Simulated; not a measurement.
# BaO: stress in a strained cell

Aim: deform BaO (zz strain of +1 %) and compute stress, forces and field gradients with LAPW, PAW and all-electron datasets made for the crystal.

Program: an electronic-structure code. Level of theory: DFT LDA, scalar-relativistic. These are calculated values, not measurements.

**1. The structure to begin with**

It takes space group Fm-3m (No. 225, cubic). Conventional cell: a = 5.500 Å, b = 5.500 Å, c = 5.500 Å, α = 90.00°, β = 90.00°, γ = 90.00°. Ba (site symmetry m-3m) has 6 O at 2.75 Å as nearest neighbours. Around O (site symmetry m-3m) lie 6 Ba at 2.75 Å.

As a file:

```cif
data_structure
_symmetry_space_group_name_H-M 'P 1'
_symmetry_Int_Tables_number 1
_cell_length_a 3.8891
_cell_length_b 3.8891
_cell_length_c 3.8891
_cell_angle_alpha 60.000
_cell_angle_beta 60.000
_cell_angle_gamma 60.000
_cell_volume 41.59
loop_
_atom_site_label
_atom_site_type_symbol
_atom_site_fract_x
_atom_site_fract_y
_atom_site_fract_z
_atom_site_occupancy
Ba1 Ba 0.00000 0.00000 0.00000 1
O1 O 0.50000 0.50000 0.50000 1
```

Atoms are numbered in the order of the input: Ba1, O2.

**2. The deformed structure**

Space group Fm-3m before, I4/mmm after.

**3. Full-potential LAPW**

Contents of input.yaml:

```yaml
crystal:
  lattice:
    - [0.0, 2.75, 2.7775]
    - [2.75, 0.0, 2.7775]
    - [2.75, 2.75, 0.0]
  atoms:
    - { symbol: Ba, position: [0.0, 0.0, 0.0] }
    - { symbol: O, position: [0.5, 0.5, 0.5] }
kpoints:
  mp_grid: { grid: [9, 9, 9] }
  band_path:
    path:
      - [0.0, 0.0, 0.0]
      - [0.0, 0.5, 0.5]
      - [0.25, 0.75, 0.5]
      - [0.0, 0.5, 0.0]
      - [0.0, 0.0, 0.0]
      - [0.5, 0.5, 0.0]
      - [0.3725370062, 0.6274629938, 0.0]
      - [-0.3725370062, 0.3725370062, 0.0]
      - [0.0, 0.0, 0.0]
    npoints: 5
scf:
  occupations: { method: fermi_dirac, width: 0.02 }
hamiltonian:
  xc: lda
  pseudopotentials: { kind: all_electron, lapw: { basis_error: 0.001 } }
output:
  forces: true
  stress: true
  eigenvalues: true
```

On the command line:

```console
> dft run input.yaml --threads 1 --pin off --max-ram 3072MiB --backend cpu --events-out ev --progress --plain --runs-dir out
```

The log of the run, cut to the lines that bear on the results:

```text
LAPW: plane waves up to 7.198 Å⁻¹, error target 1.0e-3 eV per atom; small_component_spin mean_spin; O in spheres of 1.298 Å, 6 of its electrons in bands, Dirac shells []; Ba in spheres of 1.452 Å, 28 of its electrons in bands, Dirac shells []
[...]
Pseudopotentials: kind: all_electron
Pseudopotential: Ba, LAPW, valence charge 28, Koelling and Harmon's equation, gaussian nucleus
Pseudopotential: O, LAPW, valence charge 6, Koelling and Harmon's equation, gaussian nucleus
Functional definition: SPW92
[...]
Crystal: 2 atoms, lattice volume = 42.010 Å³
Basis set: ecut = 197.38722282746286 eV, 267 PW (Γ), exchange–correlation at level 2
Bands: 21, of which v1, the nominal top of the filled ones, is band 17 counted from 1 (16 counted from 0)
Symmetry: 16 space group operations
Space group: I4/mmm (ITA 139), of the structure as read, at distance tolerance 3.5e-5 Å
k-points: 75 of 729
[...]
SCF iter   1: F=—  HF=-223243.952076 eV  |F-HF|=—  |Δ(HF+E_count)|=         —  Δρ=6.28e-2  dr2=2.93e0  ethr=8.62e-3  ⟨swp⟩=2.0  Hψ=10697  notcnv=0
[...]
the basis was enlarged: its passes take 104.7 KiB over the memory plan, 1 of 1 planned eigensolver slots
[...]
SCF iter   9: F=-223241.499032 eV  HF=-223241.499032 eV  |F-HF|=5.82e-11  |Δ(HF+E_count)|=   5.55e-8  Δρ=5.89e-7  dr2=1.14e-10  ethr=2.89e-10  ⟨swp⟩=3.0  Hψ=5193  notcnv=0
[...]
NSCF: frozen V_eff on 41 k-points
SCF converged after 9 iterations
Free energy (F): -223241.499032 eV
[...]
E sigma→0 (E₀):  -223241.499032 eV
Fermi energy:    12.077590 eV
[...]
--- Forces (eV/Å), atoms counted from 1 ---
  atom   1  Ba    -0.00000000     0.00000000    -0.00000000
  atom   2  O      0.00000000     0.00000000    -0.00000000
[...]
--- Stress (GPa, compression-positive) ---
       -3.297772       0.000000       0.000000
        0.000000      -3.297772       0.000000
        0.000000       0.000000      -4.020503
  P = ⅓ Tr σ = -3.5387 GPa (-35.387 kbar)
--- Band table (eV; the first three rows and the last of 75) ---
  k-point 0: bands = ["-223.3695", "-160.7560", "-160.7532", "-160.7532", "-69.8966", "-69.8966", "-69.8945", "-69.8865", "-69.8834", "-14.6172", "-3.6157", "0.9567", "0.9567", "0.9572", "10.5966", "10.6439", "10.6439", "14.5294", "15.7532", "15.8275", "15.8275"]
[...]
```

Wall time 15 s (1 thread of Arm Neoverse V2, shared host); peak memory 0.32 GiB.

Result: pressure -3.54 GPa; gap 1.83 eV, direct at X.

**4. PAW on the default files**

Contents of input.yaml:

```yaml
crystal:
  lattice:
    - [0.0, 2.75, 2.7775]
    - [2.75, 0.0, 2.7775]
    - [2.75, 2.75, 0.0]
  atoms:
    - { symbol: Ba, position: [0.0, 0.0, 0.0] }
    - { symbol: O, position: [0.5, 0.5, 0.5] }
kpoints:
  mp_grid: { grid: [9, 9, 9] }
scf:
  occupations: { method: fermi_dirac, width: 0.02 }
hamiltonian:
  xc: lda
  pseudopotentials: { kind: paw }
output:
  forces: true
  stress: true
  eigenvalues: true
  efg: { contact_densities: true }
```

On the command line:

```console
> dft run input.yaml --threads 1 --pin off --max-ram 3072MiB --backend cpu --events-out ev --progress --plain --runs-dir out
```

The log of the run:

```text
Ba: output.efg is read without spin–orbit coupling, which moves field gradients at and beside such atoms by some per cent and up to a factor of two; PAW files take it under magnetization.noncollinear and magnetization.spin_orbit
Engine: dft
Pseudopotentials: kind: paw
Pseudopotential: Ba, paw, valence charge 10, recommended cutoff 420 eV (normal)
Pseudopotential: O, paw, valence charge 6, recommended cutoff 420 eV (normal)
Functional definition: SPW92
  exchange = slater_x
  correlation = pw_c
Crystal: 2 atoms, lattice volume = 42.010 Å³
Basis set: ecut = 420 eV, 869 PW (Γ)
Bands: 12, of which v1, the nominal top of the filled ones, is band 8 counted from 1 (7 counted from 0)
Symmetry: 16 space group operations
Space group: I4/mmm (ITA 139), of the structure as read, at distance tolerance 3.5e-5 Å
k-points: 75 of 729
Non-local potential: Ba, projectors of the file, l = 0: 3, l = 1: 2, l = 2: 2, l = 3: 2
Non-local potential: O, projectors of the file, l = 0: 2, l = 1: 2, l = 2: 1
PAW form: soft (Blöchl's): semilocal exchange-correlation on the pseudo side does not see the compensation charge
PAW frozen core: Ba, regenerated for the run's functional, and the local potential with it (the file was generated under x = pbe(κ = 0.804, μ = 0.2195149727645171), c = pbe(β = 0.06672455060314922))
PAW frozen core: O, regenerated for the run's functional, and the local potential with it (the file was generated under x = pbe(κ = 0.804, μ = 0.2195149727645171), c = pbe(β = 0.06672455060314922))
PAW one-centre angular grid: Ba, 194 points (default); XC on 64 Gauss nodes
PAW one-centre angular grid: O, 110 points (default); XC on 64 Gauss nodes
Initial density: superposition of atomic densities (neutral atoms: chi_scale 0, normalization atom), corrected by the library's trained network
Initial wavefunctions: pseudopotential atomic-orbital guess
Functional: x = slater, c = lda
SCF iter   1: F=—  HF=-6337.600750 eV  |F-HF|=—  |Δ(HF+E_count)|=         —  Δρ=1.46e-2  dr2=9.75e-2  ethr=1.77e-3  ⟨swp⟩=8.9  Hψ=7641  notcnv=0
preconditioner: auto → none  [insulator: Δε(μ)=1.664 eV  Ē_g=13.055 eV  σ=0.020 eV  W_gap=1.00  n_scr=14 (ndim 8)  ℏωp=21.4 eV  f_vac=0.000  D(μ)=0.00/eV (n_scr^D=0)  ε∞_Penn≈3.7]
SCF iter   2: F=—  HF=-6337.579798 eV  |F-HF|=—  |Δ(HF+E_count)|=   2.10e-2  Δρ=2.97e-3  dr2=4.30e-3  ethr=6.10e-4  ⟨swp⟩=2.6  Hψ=2006  notcnv=0
SCF iter   3: F=—  HF=-6337.578952 eV  |F-HF|=—  |Δ(HF+E_count)|=   8.46e-4  Δρ=7.82e-4  dr2=1.05e-4  ethr=2.69e-5  ⟨swp⟩=2.1  Hψ=1388  notcnv=0
SCF iter   4: F=—  HF=-6337.578923 eV  |F-HF|=—  |Δ(HF+E_count)|=   2.86e-5  Δρ=1.45e-4  dr2=8.26e-6  ethr=6.58e-7  ⟨swp⟩=2.0  Hψ=1125  notcnv=0
SCF iter   5: F=—  HF=-6337.578921 eV  |F-HF|=—  |Δ(HF+E_count)|=   2.48e-6  Δρ=1.68e-5  dr2=1.11e-7  ethr=5.16e-8  ⟨swp⟩=2.0  Hψ=1160  notcnv=0
SCF iter   6: F=-6337.578920 eV  HF=-6337.578920 eV  |F-HF|=7.21e-9  |Δ(HF+E_count)|=   2.70e-8  Δρ=4.19e-6  dr2=8.08e-9  ethr=6.25e-10  ⟨swp⟩=4.8  Hψ=3876  notcnv=0
SCF 1 converged in 6 iterations: F = -6337.578920 eV  dr2 = 8.08e-9
SCF converged after 6 iterations
Free energy (F): -6337.578920 eV
Harris-Foulkes:  -6337.578920 eV  (|F-HF|=7.21e-9)
Internal energy: -6337.578920 eV  (E = F + TS)
E sigma→0 (E₀):  -6337.578920 eV
Fermi energy:    9.298202 eV
--- Per-component energies (eV) ---
  E_band       = -17.483331
  E_kinetic    = 343.532789
  E_local      = -559.017612  (includes V_loc(G=0)·N_el)
  E_nonlocal   = 110.003437
  E_hartree    = 196.996349
  E_xc         = -241.053067
  E_vxc        = -231.229017  (∫ρ·V_xc dr)
  E_paw        = -5204.287318  (= ΣΔE_a)
  E_vpaw       = -74.766236  (= ΣTr[D̂ρ^β])
  E_aug_tail   = 0.002432  (compensation charges beyond the density's cutoff)
  E_ewald      = -984.135369
  E_core_change = 0.379437  (= ΣΔE_core)
  E_smearing   = -0.000000  (= −TS)
  E_closure    = -0.000000  (closes the sum)
  Σ components = -6337.578920   (vs F -6337.578920, Δ=0.00e0)
--- Forces (eV/Å), atoms counted from 1 ---
  atom   1  Ba    -0.00000000     0.00000000     0.00000000
  atom   2  O      0.00000000     0.00000000     0.00000000
  max |Σ_I F_I| component: 2.45e-29 eV/Å
--- Stress (GPa, compression-positive) ---
       -3.316102       0.000000       0.000000
        0.000000      -3.316102       0.000000
        0.000000       0.000000      -4.036959
  P = ⅓ Tr σ = -3.5564 GPa (-35.564 kbar)
--- PAW observables at the nuclei: V_zz in 10²¹ V/m², potentials from the cell's mean, atoms counted from 1 ---
  atom   1  Ba V_zz =    +1.506267   η = 0.0000   by run symmetry: allowed
            electrostatic potential = -9626.362998 V   contact ρ = 2057499.011551 e/Å³
  atom   2  O  V_zz =    +0.372449   η = 0.0000   by run symmetry: allowed
            electrostatic potential = -627.239558 V   contact ρ = 2126.109432 e/Å³
--- Band table (eV; the first three rows and the last of 75) ---
  k-point 0: bands = ["-17.3975", "-6.3964", "-1.8232", "-1.8232", "-1.8228", "7.8159", "7.8631", "7.8631", "11.7484", "12.9744", "13.0486", "13.0486"]
  k-point 1: bands = ["-17.3668", "-6.4906", "-1.8513", "-1.8390", "-1.8366", "7.5764", "7.6898", "7.7135", "12.2771", "12.8116", "13.2160", "13.2593"]
  k-point 2: bands = ["-17.2873", "-6.7290", "-1.9196", "-1.8786", "-1.8701", "7.0433", "7.3526", "7.3687", "12.5969", "13.6143", "13.8192", "13.8521"]
  k-point 74: bands = ["-17.0541", "-6.6392", "-3.3635", "-2.4028", "-2.3969", "7.9065", "7.9693", "8.2699", "10.5420", "14.6539", "15.9888", "17.4748"]
```

Run time: 3.6 s. Hardware: 1 thread of Arm Neoverse V2, shared host; peak memory 0.37 GiB.

Result: pressure -3.56 GPa; gap on the k mesh 1.92 eV (an odd mesh misses the zone boundary); Vzz Ba1 1.51 (η = 0.00), O2 0.37 (η = 0.00) (10²¹ V/m²).

**5. All-electron PAW on datasets made for the crystal**

Changes to input.yaml since step 4:

```diff
@@ -14,3 +14,3 @@
   xc: lda
-  pseudopotentials: { kind: paw }
+  pseudopotentials: { kind: all_electron, datasets: crystal }
 output:
```

On the command line:

```console
> dft run input.yaml --threads 1 --pin off --max-ram 3072MiB --backend cpu --events-out ev --progress --plain --runs-dir out
```

The log of the run, cut to the lines that bear on the results:

```text
[...]
Ba: output.efg is read without spin–orbit coupling, which moves field gradients at and beside such atoms by some per cent and up to a factor of two; PAW files take it under magnetization.noncollinear and magnetization.spin_orbit
[...]
Pseudopotentials: kind: all_electron
Pseudopotential: Ba, paw, valence charge 10, recommended cutoff 320 eV (normal), Koelling and Harmon's equation, gaussian nucleus
Pseudopotential: O, paw, valence charge 6, recommended cutoff 320 eV (normal), Koelling and Harmon's equation, gaussian nucleus
Functional definition: SPW92
[...]
Crystal: 2 atoms, lattice volume = 42.010 Å³
Basis set: ecut = 320 eV, 537 PW (Γ)
Bands: 12, of which v1, the nominal top of the filled ones, is band 8 counted from 1 (7 counted from 0)
Symmetry: 16 space group operations
Space group: I4/mmm (ITA 139), of the structure as read, at distance tolerance 3.5e-5 Å
[...]
--- Forces (eV/Å), atoms counted from 1 ---
  atom   1  Ba    -0.00000000     0.00000000    -0.00000000
  atom   2  O      0.00000000     0.00000000    -0.00000000
[...]
--- Stress (GPa, compression-positive) ---
       -3.300937       0.000000       0.000000
        0.000000      -3.300937       0.000000
        0.000000       0.000000      -4.023271
  P = ⅓ Tr σ = -3.5417 GPa (-35.417 kbar)
--- PAW observables at the nuclei: V_zz in 10²¹ V/m², potentials from the cell's mean, atoms counted from 1 ---
  atom   1  Ba V_zz =    +1.527091   η = 0.0000   by run symmetry: allowed
            electrostatic potential = -9621.337911 V   contact ρ = 2057084.521484 e/Å³
  atom   2  O  V_zz =    +0.373370   η = 0.0000   by run symmetry: allowed
            electrostatic potential = -625.241958 V   contact ρ = 2126.627304 e/Å³
--- Band table (eV; the first three rows and the last of 75) ---
  k-point 0: bands = ["-14.6172", "-3.6155", "0.9567", "0.9567", "0.9572", "10.5967", "10.6440", "10.6440", "14.5294", "15.7532"]
[...]
```

Wall time 9.7 s (1 thread of Arm Neoverse V2, shared host); peak memory 0.51 GiB.

This run gives: pressure -3.54 GPa; gap on the k mesh 1.92 eV (an odd mesh misses the zone boundary); Vzz Ba1 1.53 (η = 0.00), O2 0.37 (η = 0.00) (10²¹ V/m²).

**6. Stress and forces compared**

Stress (GPa, compression positive):

| method | xx | yy | zz | yz | xz | xy |
| --- | --- | --- | --- | --- | --- | --- |
| LAPW | -3.30 | -3.30 | -4.02 | 0.00 | 0.00 | 0.00 |
| PAW | -3.32 | -3.32 | -4.04 | 0.00 | 0.00 | 0.00 |
| crystal datasets | -3.30 | -3.30 | -4.02 | 0.00 | 0.00 | 0.00 |

| method | pressure (GPa) | gap on the k mesh (eV) | Vzz Ba1 (10²¹ V/m²) | Vzz O2 (10²¹ V/m²) | SCF cycles, all passes |
| --- | --- | --- | --- | --- | --- |
| LAPW | -3.54 | 1.92 | – | – | 9 |
| PAW | -3.56 | 1.92 | 1.51 | 0.37 | 6 |
| crystal datasets | -3.54 | 1.92 | 1.53 | 0.37 | 11 |

**7. Summary of results**

```
                                 quantity                                              value
                                 pressure  LAPW -3.54, PAW -3.56, crystal datasets -3.54 GPa
largest shear or deviatoric stress (LAPW)                                           0.48 GPa
```

What this shows: The largest part of the stress beyond the pressure is 0.48 GPa in size, in the zz component; the atoms are carried along and not relaxed. No run of the undeformed cell stands beside it, so the pressure holds what the given cell had before the change. PAW: stress within 0.02 GPa of LAPW. Crystal datasets: stress within 0.01 GPa of LAPW. Spin-orbit coupling is left out, though the cell holds Ba; in elements this heavy it can shift bands and gaps by tenths of an eV.

The gaps are Kohn-Sham values of a semilocal functional, not quasiparticle or optical gaps. Such gaps usually fall short of the measured ones.
